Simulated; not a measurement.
# GeH₃ (doublet): inputs that go wrong at a displaced geometry (v1)

2 inputs are run for GeH₃ (doublet) as typed; the log has to tell whether the result can be used and what must change.

Method: the settings change from run to run; program: unnamed code, Gaussian basis.

23 further runs of the same task are left out: 2 for a known fault of the program, 10 that didn't finish, 11 set aside as unsound or not needed.

**1. The geometry**

The geometry is a PBE0/def2-TZVP stationary point (not a proven minimum) with its atoms shifted at random (size 0.040 Å). No spin-orbit coupling is included. 

4 atoms, charge 0, spin multiplicity 2.

Atoms are counted from 1 here; the program's logs count them from 0.

Bond lengths: Ge1–H2 1.535 Å, Ge1–H3 1.537 Å, Ge1–H4 1.575 Å. Angles: H2–Ge1–H3 110.7°, H2–Ge1–H4 112.7°, H3–Ge1–H4 113.5°.

**2. Attempt 1**

in.yaml

```yaml
crystal:
  periodic: [false, false, false]
  atoms:
    - {symbol: Ge, position_ang: [0.000158, -0.000101, -0.017546]}
    - {symbol: H, position_ang: [1.464297, 0.000648, 0.442604]}
    - {symbol: H, position_ang: [-0.701030, 1.304162, 0.395821]}
    - {symbol: H, position_ang: [-0.774672, -1.297524, 0.426057]}
basis:
  gaussian: {orbitals: cc-pVDZ}
magnetization: {spin_polarized: false, initial_magnetization: 1}
hamiltonian: {pseudopotentials: {relativity: scalar}}
correlation: {method: fic_mrcisd_q_relaxed, electrons: outside_noble_gas, active_space: {window: {electrons: 1, orbitals: 2}, states: [{multiplicity: 2, weights: [1, 0.5, 1]}]}}
```

On the command line:

```console
$ dft run in.yaml --threads 1 --pin off --events-out ev --progress --plain --max-ram 2393MiB
```

Log:

```text
Functional definition: HF
  name "HF"
  cite "Fock, Z. Phys. 61, 126 (1930) doi:10.1007/BF01340294"
  parent pbe
  exchange = exact_x
  correlation = 0
824 factors; integrals over basis functions are off by at most 1.3e-7 eV
mean field evaluation 1: about -56984.1407 eV, gradient 8.0e0 eV
mean field evaluation 2: about -56984.1426 eV, gradient 8.0e0 eV
mean field evaluation 4: about -56984.6264 eV, gradient 5.5e-1 eV
mean field evaluation 8: about -56984.6293 eV, gradient 1.0e-5 eV
mean field -56984.62933110 eV, -2094.1465023489 hartree, gradient 1.2e-6 eV, S^2 0.750000; 0 other end points of the search recorded, 0 dependent functions left out
reference -56984.62933110 eV, -2094.1465023489 hartree; 18, 17 occupied and 24, 25 virtual orbitals, 824 factors
Error: 3 states are sought, and the space of determinants holds 2 states of this symmetry and spin
```

It took 4.6 s on 1 thread of Intel Xeon at 2.50GHz, shared host.

Diagnosis: The run stopped with an error. It says: «3 states are sought, and the space of determinants holds 2 states of this symmetry and spin». Cure: ask for fewer states or enlarge the space.

**3. Attempt 2**

in.yaml

```yaml
crystal:
  periodic: [false, false, false]
  atoms:
    - {symbol: Ge, position_ang: [0.000158, -0.000101, -0.017546]}
    - {symbol: H, position_ang: [1.464297, 0.000648, 0.442604]}
    - {symbol: H, position_ang: [-0.701030, 1.304162, 0.395821]}
    - {symbol: H, position_ang: [-0.774672, -1.297524, 0.426057]}
basis:
  gaussian: {orbitals: 6-31G}
magnetization: {spin_polarized: false, initial_magnetization: 1}
hamiltonian: {pseudopotentials: {relativity: scalar}}
correlation: {method: fic_nevpt4_sd, electrons: valence, active_space: {window: {electrons: 3, orbitals: 2}, states: [{multiplicity: 2, weights: [1, 1, 1]}], root: 0}}
```

Same command.

Log:

```text
Functional definition: HF
  name "HF"
  cite "Fock, Z. Phys. 61, 126 (1930) doi:10.1007/BF01340294"
  parent pbe
  exchange = exact_x
  correlation = 0
598 factors; integrals over basis functions are off by at most 4.2e-8 eV
mean field evaluation 1: about -56982.4373 eV, gradient 8.0e0 eV
mean field evaluation 2: about -56982.4617 eV, gradient 8.1e0 eV
mean field evaluation 4: about -56982.8238 eV, gradient 6.7e-1 eV
mean field evaluation 8: about -56982.8254 eV, gradient 1.2e-4 eV
mean field -56982.82537187 eV, -2094.0802080700 hartree, gradient 1.2e-6 eV, S^2 0.750000; 0 other end points of the search recorded, 0 dependent functions left out
reference -56982.82537187 eV, -2094.0802080700 hartree; 18, 17 occupied and 17, 18 virtual orbitals, 598 factors
Error: 3 states are sought, and the space of determinants holds 2 states of this symmetry and spin
```

Run time: 2.1 s. Hardware: 1 thread of Intel Xeon at 2.50GHz, shared host.

Diagnosis: The run stopped with an error. It says: «3 states are sought, and the space of determinants holds 2 states of this symmetry and spin». Cure: ask for fewer states or enlarge the space.

**4. How the runs ended**

| attempt | level | ended | cause | time |
| --- | --- | --- | --- | --- |
| 1 | MRCISD+Q(relaxed)(1,2)/cc-pVDZ | stopped by an error | 3 states are sought, and the space of determinants holds 2 states of this symmetry and spin | 4.6 s |
| 2 | NEVPT4(SD)(3,2)/6-31G | stopped by an error | 3 states are sought, and the space of determinants holds 2 states of this symmetry and spin | 2.1 s |

2 stopped by an error.
